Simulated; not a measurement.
# Rb2MgF4: normal modes, part 3 of 3

The task, for Rb2MgF4: relax the cell and compute the harmonic modes.

DFT PBE, scalar-relativistic, plane waves, PAW.

### Step 4. Zero of the scan

input.yaml reads:

```yaml
crystal:
  lattice:
    - [-2.0656598064, 2.0656598064, 7.0153716184]
    - [2.0656598064, -2.0656598064, 7.0153716184]
    - [2.0656598064, 2.0656598064, -7.0153716184]
  atoms:
    - { symbol: Rb, position: [0.647933334, 0.647933334, 0.0] }
    - { symbol: Rb, position: [0.352066666, 0.352066666, 0.0] }
    - { symbol: Mg, position: [0.0, 0.0, 0.0] }
    - { symbol: F, position: [0.0, 0.5, 0.5] }
    - { symbol: F, position: [0.5, 0.0, 0.5] }
    - { symbol: F, position: [0.8557822913, 0.8557822913, 0.0] }
    - { symbol: F, position: [0.1442177087, 0.1442177087, 0.0] }
basis:
  ecutwfc: 420
kpoints:
  mp_grid: { grid: [8, 8, 8] }
hamiltonian:
  xc: pbe
scf:
  occupations: { method: gaussian, width: 0.05 }
output:
  forces: true
  stress: true
  eigenvalues: true
```

Command:

```
$ dft run input.yaml --threads 2 --pin off --max-ram 5120MiB --backend cpu --events-out ev --progress --plain --runs-dir out
```

The program printed:

```text
Warning: RAYON_NUM_THREADS=2 ignored (pool sized by the plan → 2); use --threads N
basis.fft_grid_basis auto: the FFT boxes are laid along the combinations [[1, 0, 1], [0, 1, 1], [0, 0, 1]] of the cell's own vectors, 4.131, 4.131 and 7.599 Å long. The dense box has 30×30×54 points. Along the cell's own vectors, as sized, it would have 54×54×54, 3.24 times as many. Of the 16 symmetry operations that the crystal satisfies within crystal.symmetry.tolerance (time reversal apart; of a slab, those that keep its plane) the dense box along the cell's own vectors carries 16, and the one as laid loses 12 of those. basis.fft_grid_basis: typed keeps the cell's own vectors: state it where this run's energies or levels are differenced outside the engine with another run's, or held beside a run that keeps those vectors.
Engine: dft, aarch64-unknown-linux-gnu
Pseudopotentials: kind: paw
Pseudopotential: Rb, paw, valence charge 9, recommended cutoff 420 eV (normal), Rb.paw
Pseudopotential: Mg, paw, valence charge 10, recommended cutoff 420 eV (normal), Mg.paw
Pseudopotential: F, paw, valence charge 7, recommended cutoff 420 eV (normal), F.paw
Functional definition: PBE
  parameter kappa = 0.804
  parameter beta = 0.06672455060314922
  exchange = pbe_x(kappa = kappa, mu = beta*pi^2/3)
  correlation = pbe_c(beta = beta)
Crystal: 7 atoms, lattice volume = 119.737 Å³
Basis set: ecut = 420 eV, 2315 PW (Γ), FFT grids on a1+a3, a2+a3, a3, exchange–correlation on 60×60×108 points (8 copies of the dense FFT grid, shifted against one another)
Bands: 35, of which v1, the nominal top of the filled ones, is band 28 counted from 1 (27 counted from 0)
Symmetry: 16 space group operations
Space group: I4/mmm (ITA 139), of the structure as read, at distance tolerance 4.9e-5 Å
k-points: 59 of 512
Non-local potential: Rb, projectors of the file, l = 0: 3, l = 1: 2, l = 2: 2
Non-local potential: Mg, projectors of the file, l = 0: 3, l = 1: 2, l = 2: 1
Non-local potential: F, projectors of the file, l = 0: 2, l = 1: 2, l = 2: 1
PAW form: soft (Blöchl's): semilocal exchange-correlation on the pseudo side does not see the compensation charge
PAW one-centre angular grid: Rb, 110 points (default); XC on 64 Gauss nodes
PAW one-centre angular grid: Mg, 110 points (default); XC on 64 Gauss nodes
PAW one-centre angular grid: F, 110 points (default); XC on 64 Gauss nodes
Initial density: superposition of atomic densities (neutral atoms: chi_scale 0, normalization atom), corrected by the library's trained network
Initial wavefunctions: pseudopotential atomic-orbital guess
Functional: x = pbe(κ = 0.804, μ = 0.2195149727645171), c = pbe(β = 0.06672455060314922)
SCF iter   1: F=—  HF=-11702.470587 eV  |F-HF|=—  |Δ(HF+E_count)|=         —  Δρ=7.63e-4  dr2=5.32e-4  ethr=1.77e-3  ⟨swp⟩=8.1  Hψ=10314  notcnv=0  defer=6
preconditioner: auto → Resta (q_TF=auto, 2.404 Å⁻¹)  ε∞=2.8  [insulator: Δε(μ)=6.211 eV  Ē_g=17.338 eV  σ=0.050 eV  W_gap=1.00  n_scr=32 (ndim 8)  ℏωp=23.5 eV  f_vac=0.104  D(μ)=0.00/eV (n_scr^D=0)  ε∞_Penn≈2.8]
SCF iter   2: F=—  HF=-11702.471123 eV  |F-HF|=—  |Δ(HF+E_count)|=   5.36e-4  Δρ=5.28e-4  dr2=1.59e-4  ethr=9.50e-7  ⟨swp⟩=3.2  Hψ=5313  notcnv=0  defer=27
SCF iter   3: F=—  HF=-11702.471248 eV  |F-HF|=—  |Δ(HF+E_count)|=   1.26e-4  Δρ=1.86e-4  dr2=2.58e-5  ethr=2.84e-7  ⟨swp⟩=2.2  Hψ=3171  notcnv=0  defer=8
automatic band count: iteration 3 solves 34 bands in place of 35: the levels show a gap, and the empty bands left out lie too high to hold charge; the band table lists the bands solved (type scf.n_extra_bands for more)
SCF iter   4: F=—  HF=-11702.471338 eV  |F-HF|=—  |Δ(HF+E_count)|=   8.94e-5  Δρ=7.74e-5  dr2=5.51e-6  ethr=4.61e-8  ⟨swp⟩=2.0  Hψ=3563  notcnv=0  defer=8
SCF iter   5: F=—  HF=-11702.471350 eV  |F-HF|=—  |Δ(HF+E_count)|=   1.28e-5  Δρ=3.87e-5  dr2=1.65e-6  ethr=9.84e-9  ⟨swp⟩=2.0  Hψ=2997  notcnv=0  defer=8
SCF iter   6: F=—  HF=-11702.471352 eV  |F-HF|=—  |Δ(HF+E_count)|=   1.28e-6  Δρ=1.58e-5  dr2=2.04e-7  ethr=2.95e-9  ⟨swp⟩=2.0  Hψ=3587  notcnv=0  defer=8
SCF iter   7: F=-11702.471352 eV  HF=-11702.471352 eV  |F-HF|=1.60e-8  |Δ(HF+E_count)|=   6.77e-8  Δρ=3.11e-6  dr2=7.20e-9  ethr=1.79e-10  ⟨swp⟩=9.2  Hψ=9118  notcnv=0
SCF 1 converged in 7 iterations: F = -11702.471352 eV  dr2 = 7.20e-9
SCF converged after 7 iterations
Free energy (F): -11702.471352 eV
Harris-Foulkes:  -11702.471352 eV  (|F-HF|=1.60e-8)
Internal energy: -11702.471352 eV  (E = F + TS)
E sigma→0 (E₀):  -11702.471352 eV
Fermi energy:    5.317396 eV
--- Per-component energies (eV) ---
  E_band       = -596.450988
  E_kinetic    = 1293.697339
  E_local      = -5687.279855  (includes V_loc(G=0)·N_el)
  E_nonlocal   = 734.724836
  E_hartree    = 2077.681830
  E_xc         = -614.367656
  E_vxc        = -726.775797  (∫ρ·V_xc dr)
  E_paw        = -6330.498090  (= ΣΔE_a)
  E_vpaw       = -366.190137  (= ΣTr[D̂ρ^β])
  E_aug_tail   = 0.008329  (compensation charges beyond the density's cutoff)
  E_ewald      = -3176.438084
  E_smearing   = -0.000000  (= −TS)
  E_closure    = 0.000000  (closes the sum)
  Σ components = -11702.471352   (vs F -11702.471352, Δ=0.00e0)
--- Forces (eV/Å), atoms counted from 1 ---
  atom   1  Rb    -0.00000000     0.00000000    -0.00004758
  atom   2  Rb     0.00000000     0.00000000     0.00004758
  atom   3  Mg     0.00000000     0.00000000     0.00000000
  atom   4  F      0.00000000    -0.00000000    -0.00000000
  atom   5  F     -0.00000000     0.00000000     0.00000000
  atom   6  F      0.00000000     0.00000000     0.00024604
  atom   7  F     -0.00000000     0.00000000    -0.00024604
  max |Σ_I F_I| component: 5.42e-20 eV/Å
--- Stress (GPa, compression-positive) ---
        0.006158      -0.000000       0.000000
       -0.000000       0.006158      -0.000000
        0.000000      -0.000000       0.006212
  P = ⅓ Tr σ = 0.0062 GPa (0.062 kbar)
--- Band table (eV; the first three rows and the last of 59) ---
  k-point 0: bands = ["-68.8931", "-35.6621", "-35.6621", "-35.6352", "-20.6514", "-20.5608", "-17.5823", "-17.2031", "-16.7866", "-16.7572", "-4.9351", "-4.6811", "-4.6811", "-4.6003", "-4.6003", "-4.5751", "0.0842", "0.0842", "0.5795", "1.1565", "1.4394", "1.6359", "1.6359", "1.9053", "1.9053", "1.9331", "2.0632", "2.0632", "8.4244", "10.8882", "11.6763", "11.9328", "11.9498", "13.0139"]
  k-point 1: bands = ["-68.8931", "-35.6627", "-35.6627", "-35.6351", "-20.6339", "-20.5551", "-17.5527", "-17.2244", "-16.7941", "-16.7695", "-4.9477", "-4.7456", "-4.6884", "-4.6272", "-4.5738", "-4.5378", "-0.1172", "0.2355", "0.5799", "1.2473", "1.3622", "1.4527", "1.6315", "1.6720", "1.8674", "1.9789", "2.0442", "2.0711", "8.9340", "11.0292", "12.0448", "12.1094", "12.2988", "13.0945"]
  k-point 2: bands = ["-68.8931", "-35.6641", "-35.6640", "-35.6351", "-20.5941", "-20.5439", "-17.4756", "-17.2753", "-16.8033", "-16.7952", "-4.9629", "-4.8973", "-4.7297", "-4.6945", "-4.6254", "-4.5192", "-0.4965", "0.6076", "0.6435", "1.0111", "1.2473", "1.3931", "1.4644", "1.7266", "1.7892", "1.9986", "2.0838", "2.0882", "10.0615", "11.1699", "11.7986", "12.7944", "13.1364", "13.5314"]
  k-point 58: bands = ["-68.8931", "-35.6621", "-35.6621", "-35.6352", "-20.6207", "-20.5918", "-17.5913", "-17.2031", "-16.7687", "-16.7642", "-4.9448", "-4.7364", "-4.7364", "-4.5797", "-4.5414", "-4.5414", "0.0919", "0.0919", "0.8059", "1.0972", "1.4420", "1.6144", "1.6144", "1.6981", "1.8808", "1.8808", "2.0869", "2.0869", "9.3574", "10.2026", "10.5308", "11.9813", "12.5078", "13.2189"]
```

Run time: 6.7 s. Hardware: 2 threads of Arm Neoverse V2, shared host; peak memory 0.47 GiB.

Reference values: F = -11702.4714 eV; pressure 0.01 GPa; largest force 0.000 eV/Å; gap on the mesh 6.21 eV.

### Step 5. Normal modes

Edit input.yaml of step 4 so:

```diff
@@ -22,4 +22,8 @@
 output:
-  forces: true
-  stress: true
   eigenvalues: true
+phonons:
+  method: fd
+  supercell: [1, 1, 1]
+  amplitude: 0.02
+  eigenvectors: true
+  dielectric: false
```

Command:

```
$ dft run input.yaml --threads 2 --pin off --max-ram 5120MiB --backend cpu --events-out ev --progress --plain --runs-dir out
```

The program printed (excerpt; [...] marks lines left out):

```text
Warning: RAYON_NUM_THREADS=2 ignored (pool sized by the plan → 2); use --threads N
[...]
[... 5 set-up lines as earlier in the session ...]
[...]
Crystal: 7 atoms, lattice volume = 119.737 Å³
[...]
  largest component of a force at the reference: 2.4e-4 eV/Å
  ASR residual per site (eV/Å²): 6.46e-4 6.46e-4 9.40e-3 2.86e-3 2.86e-3 3.97e-3 3.97e-3
  Γ frequencies (cm⁻¹): 0.00 0.00 0.00 76.25 76.25 111.28 120.91 120.91 125.38 174.13 174.13 178.56 178.56 200.09 268.34 268.34 308.55 310.04 363.07 363.07 393.92
  density of states and harmonic sums: on the 16×16×21 q-mesh, interpolated from the force constants of a 1×1×1 supercell (no non-analytic term)
  largest difference from the sums on the solved wave vectors: F 5.61e-1 eV, S 8.20e-4 and C_V 2.58e-4 eV/K
[...]
```

Wall time 3.2 min (2 threads of Arm Neoverse V2, shared host); peak memory 0.82 GiB.

Wavenumbers in cm⁻¹, from the file of eigenvectors (i: imaginary; no LO–TO term): 1: 0, 2: 0, 3: 0, 4: 76, 5: 76, 6: 111, 7: 121, 8: 121, 9: 125, 10: 174, 11: 174, 12: 179, 13: 179, 14: 200, 15: 268, 16: 268, 17: 309, 18: 310, 19: 363, 20: 363, 21: 394. Three modes near zero are the rigid translations.

### Step 6. Results

The summary covers parts 1 to 3. Changes of volume or cell count from the first structure of part 1.

```
                                                               quantity                                                                       value
                                            relaxed cell (conventional)  a = 4.131 Å, b = 4.131 Å, c = 14.031 Å, α = 90.00°, β = 90.00°, γ = 90.00°
                                                   space group (0.01 Å)                                                            I4/mmm (No. 139)
                                                                 volume                                                               17.11 Å³/atom
formation energy (elements from runs with the same settings, not shown)                                                               -3.09 eV/atom
                                                                  modes                                                       21 from 0 to 394 cm⁻¹
```

**Reading.** The cell grew by 6.3 % in volume on relaxing. The cell is stable against its own zone-centre modes, which says nothing of other wave vectors.
